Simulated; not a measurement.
# MnO3Br (MnBrO₃): trial inputs and their diagnosis

3 inputs were typed for MnO3Br (MnBrO₃). Each is run as it stands; the log then has to tell whether the result can be used.

Program: an electronic-structure code, Gaussian basis. Level of theory: the settings change from run to run. These are calculated values, not measurements.

## Step 1: The geometry

The structure was relaxed beforehand with PBE0-D4/def2-SVP.

5 atoms, charge 0, spin multiplicity 1.

Atoms are counted from 1 here; the program's logs count them from 0.

Bond lengths: Mn1–O2 1.534 Å, Mn1–O3 1.534 Å, Mn1–O4 1.534 Å, Mn1–Br5 2.263 Å. Angles: O2–Mn1–O3 111.6°, O2–Mn1–O4 111.6°, O2–Mn1–Br5 107.3°, O3–Mn1–O4 111.6°, O3–Mn1–Br5 107.3°, O4–Mn1–Br5 107.3°.

## Step 2: Attempt 1

The input, in.yaml:

```yaml
crystal:
  periodic: [false, false, false]
  atoms:
    - {symbol: Mn, position_ang: [0.084279, 0.146009, 0.060728]}
    - {symbol: O, position_ang: [0.064687, 0.079406, 1.592912]}
    - {symbol: O, position_ang: [1.516368, 0.106584, -0.486971]}
    - {symbol: O, position_ang: [-0.685128, 1.366207, -0.460364]}
    - {symbol: Br, position_ang: [-0.980206, -1.698205, -0.706314]}
basis:
  gaussian: {orbitals: ANO-RCC-VTZP, fitting: {mean_field: cc-pVTZ-jkfit}}
hamiltonian: {xc: {name: CAM-B3LYP}}
output: {forces: true}
```

Run with:

```bash
dft run in.yaml --threads 4 --pin off --events-out ev --progress --plain --max-ram 3916MiB
```

Log:

```text
Functional definition: CAM-B3LYP
  name "CAM-B3LYP"
  cite "Yanai, Tew & Handy, Chem. Phys. Lett. 393, 51 (2004) doi:10.1016/j.cplett.2004.06.011"
  cite "Iikura, Tsuneda, Yanai & Hirao, J. Chem. Phys. 115, 3540 (2001) doi:10.1063/1.1383587"
  cite "Becke, Phys. Rev. A 38, 3098 (1988) doi:10.1103/PhysRevA.38.3098"
  cite "Lee, Yang & Parr, Phys. Rev. B 37, 785 (1988) doi:10.1103/PhysRevB.37.785"
  cite "Vosko, Wilk & Nusair, Can. J. Phys. 58, 1200 (1980) doi:10.1139/p80-159"
  parameter alpha = 0.19
  parameter beta = 0.46
  parameter omega = 0.33/bohr
  parameter ac = 0.81
  # Exact exchange under (alpha + beta erf(omega r))/r, Becke's under what is left of 1/r.
  exchange = (1 - alpha - beta)*b88_x + beta*b88_x_sr(omega) + alpha*exact_x + beta*exact_x_lr(omega)
  correlation = (1 - ac)*vwn5_c + ac*lyp_c
Error: <dir> the basis set cc-pVTZ-JKFIT has no functions for Mn
```

It took 0.15 s on 4 threads of Arm Neoverse V1, shared host.

**Diagnosis.** The program refused the input. The fitting set named has no entry for an element of this molecule. Cure: leave the fitting key out, or name a set that covers all elements and suits the basis.

## Step 3: Attempt 2

The input, in.yaml:

```yaml
crystal:
  periodic: [false, false, false]
  atoms:
    - {symbol: Mn, position_ang: [0.084279, 0.146009, 0.060728]}
    - {symbol: O, position_ang: [0.064687, 0.079406, 1.592912]}
    - {symbol: O, position_ang: [1.516368, 0.106584, -0.486971]}
    - {symbol: O, position_ang: [-0.685128, 1.366207, -0.460364]}
    - {symbol: Br, position_ang: [0.084279, 0.146009, 0.360728]}
basis:
  gaussian: {orbitals: cc-pVDZ}
magnetization: {spin_polarized: true, initial_magnetization: 2}
hamiltonian: {xc: {name: wPBEh}}
scf: {omitted_lower_state_checks: [starts]}
```

The command is unchanged.

Log, shortened:

```text
Functional definition: wPBEh
  name "wPBEh"
  cite "Heyd, Scuseria & Ernzerhof, J. Chem. Phys. 118, 8207 (2003) doi:10.1063/1.1564060"
  cite "Krukau, Vydrov, Izmaylov & Scuseria, J. Chem. Phys. 125, 224106 (2006) doi:10.1063/1.2404663"
  cite "Heyd & Scuseria, J. Chem. Phys. 120, 7274 (2004) doi:10.1063/1.1668634"
  cite "Ernzerhof & Perdew, J. Chem. Phys. 109, 3313 (1998) doi:10.1063/1.476928"
  cite "Perdew, Burke & Ernzerhof, Phys. Rev. Lett. 77, 3865 (1996) doi:10.1103/PhysRevLett.77.3865"
  parent pbe
[...]
1178 factors; integrals over basis functions are off by at most 6.7e-4 eV
60 factors; integrals over basis functions are off by at most 1.5e-5 eV
[...]
a density is far from that of the atoms, so the factors are made again for it
1436 factors; integrals over basis functions are off by at most 8.6e-5 eV
72 factors; integrals over basis functions are off by at most 9.4e-7 eV
mean field -100781.83202488 eV, -3703.6640145349 hartree, gradient 1.3e-5 eV, S^2 2.014069; 0 other end points of the search recorded, 0 dependent functions left out
reference -100781.83207060 eV, -3703.6640162152 hartree; 43, 41 occupied and 69, 71 virtual orbitals, 1436 factors
Total energy: -100781.83207060 eV, -3703.6640162152 hartree
Checks for a lower state left out: starts
```

Run time: 13 s. Hardware: 4 threads of Arm Neoverse V1, shared host.

**Diagnosis.** It ended without an error, which proves nothing about the input. One atom was put on top of another. The shortest distance is 0.30 Å (Mn1–Br5), against 1.53 Å in the relaxed molecule. It also asks for charge 0 and multiplicity 3, another species or state than the molecule above. Its energy is no property of the relaxed molecule. Fix: restore the atom's position, and set charge and spin to those of the species named.

## Step 4: Attempt 3

The input, in.yaml:

```yaml
crystal:
  periodic: [false, false, false]
  atoms:
    - {symbol: Mn, position_ang: [0.084279, 0.146009, 0.060728]}
    - {symbol: O, position_ang: [0.064687, 0.079406, 1.592912]}
    - {symbol: O, position_ang: [1.516368, 0.106584, -0.486971]}
    - {symbol: O, position_ang: [-0.685128, 1.366207, -0.460364]}
    - {symbol: Br, position_ang: [-0.980206, -1.698205, -0.706314]}
basis:
  gaussian: {orbitals: def2-SVP, fitting: {mean_field: cc-pVTZ-jkfit}}
hamiltonian: {xc: {name: HF}}
correlation: {method: mp2, frozen_orbitals: {Mn: 0}}
scf: {omitted_lower_state_checks: [starts]}
output: {forces: true}
```

The command is unchanged.

Log:

```text
Functional definition: HF
  name "HF"
  cite "Fock, Z. Phys. 61, 126 (1930) doi:10.1007/BF01340294"
  parent pbe
  exchange = exact_x
  correlation = 0
these checks for a lower state are left out or cut short: starts
Error: "frozen_orbitals" has no count for O
```

Wall time 0.05 s (4 threads of Arm Neoverse V1, shared host).

**Diagnosis.** The program refused the input. Frozen orbitals are typed for one element alone, and the program wants a count for each. Cure: leave frozen_orbitals out, or give every element a count that its core really has.

## Step 5: How the tries ended

```
attempt                   level      ended                                                                                    cause    time
      1  CAM-B3LYP/ANO-RCC-VTZP    refused                       the fitting set named has no entry for an element of this molecule  0.15 s
      2           wPBEh/cc-pVDZ  converged                                                       one atom was put on top of another    13 s
      3            MP2/def2-SVP    refused  frozen orbitals are typed for one element alone, and the program wants a count for each  0.05 s
```

In words: 2 refused, 1 converged. A refusal costs next to no computing time. The dangerous case is the input that converges on a wrong geometry, charge, spin, basis or grid: often only a look at the input shows it.
